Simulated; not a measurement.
# TiCuO₃, space group P4/mmm: a charge-density difference against the sublattices

Program: an electronic-structure code through its Python package.

At the Python prompt:
```pycon
>>> import dft as az
>>> import numpy as np
>>> vectors0 = np.array([
...     [4.01394, 0.0, 0.0],
...     [0.0, 4.01394, 0.0],
...     [0.0, 0.0, 3.77767],
... ])
>>> sites = [
...     ("Ti", (0.5, 0.5, 0.5)),
...     ("Cu", (0.0, 0.0, 0.5)),
...     ("O", (0.5, 0.0, 0.5)),
...     ("O", (0.0, 0.5, 0.5)),
...     ("O", (0.5, 0.5, 0.0)),
... ]
>>> def crystal_on(cell):
...     crystal = az.Crystal(lattice=az.Lattice.of(cell))
...     for symbol, position in sites:
...         crystal = crystal.atom(symbol, position)
...     return crystal
...
>>> def solve(crystal):
...     return (
...         crystal.calculation()
...         .occupations("Fermi-Dirac")
...         .functional("lda")
...         .basis(460, grid_basis="typed")
...         .kpoints(6, 6, 6)
...         .density()
...         .run(threads=1)
...     )
...
>>> whole = solve(crystal_on(vectors0))
>>> difference = whole.density().channels[0].density_e_per_ang3.copy()
>>> binding = whole.report["free_energy_ev"]
>>> for element in ["Ti", "Cu", "O"]:
...     part = az.Crystal(lattice=az.Lattice.of(vectors0))
...     for symbol, position in sites:
...         if symbol == element:
...             part = part.atom(symbol, position)
...     alone = solve(part)
...     difference -= alone.density().channels[0].density_e_per_ang3
...     binding -= alone.report["free_energy_ev"]
...     print(f"{element} sublattice: {alone.report['n_electrons']:g} electrons, {alone.report['n_iterations']} iterations")
...
Ti sublattice: 12 electrons, 6 iterations
Cu sublattice: 19 electrons, 8 iterations
O sublattice: 18 electrons, 7 iterations
>>> voxel = abs(np.linalg.det(vectors0)) / difference.size
>>> print(f"energy of the crystal less its unpolarised sublattices: {binding / len(sites):.4f} eV/atom")
energy of the crystal less its unpolarised sublattices: -5.9197 eV/atom
>>> print(f"net charge of the difference {difference.sum() * voxel:.5f} e, charge rearranged {0.5 * np.abs(difference).sum() * voxel:.3f} e")
net charge of the difference -0.00000 e, charge rearranged 1.389 e
>>> print(f"extremes {difference.min():.4f} and {difference.max():.4f} e/A^3")
extremes -0.5123 and 0.5321 e/A^3
>>> for (symbol, position) in sites:
...     index = tuple(int(round(p * n)) % n for p, n in zip(position, difference.shape))
...     print(f"  change of the pseudo-density at the grid point nearest {symbol}: {difference[index]:+.4f} e/A^3")
...
  change of the pseudo-density at the grid point nearest Ti: -0.2917 e/A^3
  change of the pseudo-density at the grid point nearest Cu: -0.5123 e/A^3
  change of the pseudo-density at the grid point nearest O: +0.0457 e/A^3
  change of the pseudo-density at the grid point nearest O: +0.0457 e/A^3
  change of the pseudo-density at the grid point nearest O: +0.0479 e/A^3
```

Caveats:
- The cell holds an odd number of electrons and is run without spin, so a magnetic state may lie lower.
- For a metal this k-point mesh is coarse: on a finer one energies can move by several to tens of meV an atom and pressures by half a GPa or more, differences at one mesh by less.
- Without a Hubbard U or exact exchange, semilocal functionals often make such 3d compounds metallic or too weakly gapped.
- Densities and potentials on the grid are those of the valence electrons, and inside the cores they hang on the potentials used.
- This cell is a computed structure, which may not be the phase found in nature.
- Charge moved counts every rearrangement, bonding and polarisation too, and is no transfer between atoms; the bare sublattices are artificial references. Values near the nuclei depend on the potentials.
- Run time: 7.7 s on 1 thread of Arm Neoverse V2, with other jobs on the host, peak memory 0.43 GiB.
